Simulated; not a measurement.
# LaTaO4: the cost of one run

Computed with an electronic-structure code (DFT PBE, scalar-relativistic, plane waves, PAW, unless a step's input says otherwise).

**1. The system as given**

The structure is orthorhombic, space group Cmc2_1 (No. 36). The conventional cell has a = 3.946 Å, b = 14.641 Å, c = 5.664 Å, α = 90.00°, β = 90.00°, γ = 90.00°. Around La (site symmetry m) lie 9 O at 2.39 to 2.89 Å. Around Ta (site symmetry m) lie 6 O at 1.88 to 2.10 Å. O (site symmetry m) has 1 Ta at 2.02 Å and 3 La at 2.39 to 2.50 Å as nearest neighbours. Around O (site symmetry m) lie 1 Ta at 1.88 Å and 2 La at 2.51 Å. O (site symmetry m) is surrounded by 2 Ta at 1.98 Å and 1 La at 2.72 Å. O (site symmetry m) is surrounded by 2 Ta at 1.93 to 2.10 Å.

Structure file:

```
CELL_PARAMETERS angstrom
1.97285 -7.32055 0.00000
1.97285 7.32055 0.00000
0.00000 0.00000 5.66430
ATOMIC_POSITIONS crystal
La 0.83240 0.16760 0.82120
La 0.16760 0.83240 0.32120
Ta 0.58590 0.41410 0.78080
Ta 0.41410 0.58590 0.28080
O 0.69920 0.30080 0.57840
O 0.30080 0.69920 0.07840
O 0.66200 0.33800 0.04860
O 0.33800 0.66200 0.54860
O 0.08470 0.91530 0.75040
O 0.91530 0.08470 0.25040
O 0.53110 0.46890 0.43860
O 0.46890 0.53110 0.93860
```

The start is a polymorph listed in a database, not an invented cell.

**2. The guess as it stands, on a coarse mesh**

Contents of input.yaml:

```yaml
crystal:
  lattice:
    - [1.97284997, -7.32054996, 0.0]
    - [1.97284997, 7.32054996, 0.0]
    - [0.0, 0.0, 5.66429996]
  atoms:
    - { symbol: La, position: [0.83240001, 0.16759999, 0.82120001] }
    - { symbol: La, position: [0.16759999, 0.83240001, 0.32120001] }
    - { symbol: Ta, position: [0.58590001, 0.41409999, 0.78079998] }
    - { symbol: Ta, position: [0.41409999, 0.58590001, 0.28079998] }
    - { symbol: O, position: [0.69919999, 0.30080001, 0.57840002] }
    - { symbol: O, position: [0.30080001, 0.69919999, 0.07840002] }
    - { symbol: O, position: [0.662, 0.338, 0.0486] }
    - { symbol: O, position: [0.338, 0.662, 0.5486] }
    - { symbol: O, position: [0.0847, 0.9153, 0.75040001] }
    - { symbol: O, position: [0.9153, 0.0847, 0.25040001] }
    - { symbol: O, position: [0.53109999, 0.46890001, 0.4386] }
    - { symbol: O, position: [0.46890001, 0.53109999, 0.9386] }
basis:
  ecutwfc: 420
kpoints:
  mp_grid: { grid: [4, 4, 4] }
hamiltonian:
  xc: pbe
scf:
  occupations: { method: gaussian, width: 0.1 }
  lower_state_search: "off"
output:
  forces: true
  stress: true
  eigenvalues: true
```

The run is started by

```
> dft run input.yaml --threads 1 --pin off --max-ram 2560MiB --backend cpu --events-out ev --progress --plain --runs-dir out
```

Q: Estimate wall time and peak memory on 1 thread of Arm Neoverse V1, shared host.

About 23 s, with a peak of 0.48 GiB.
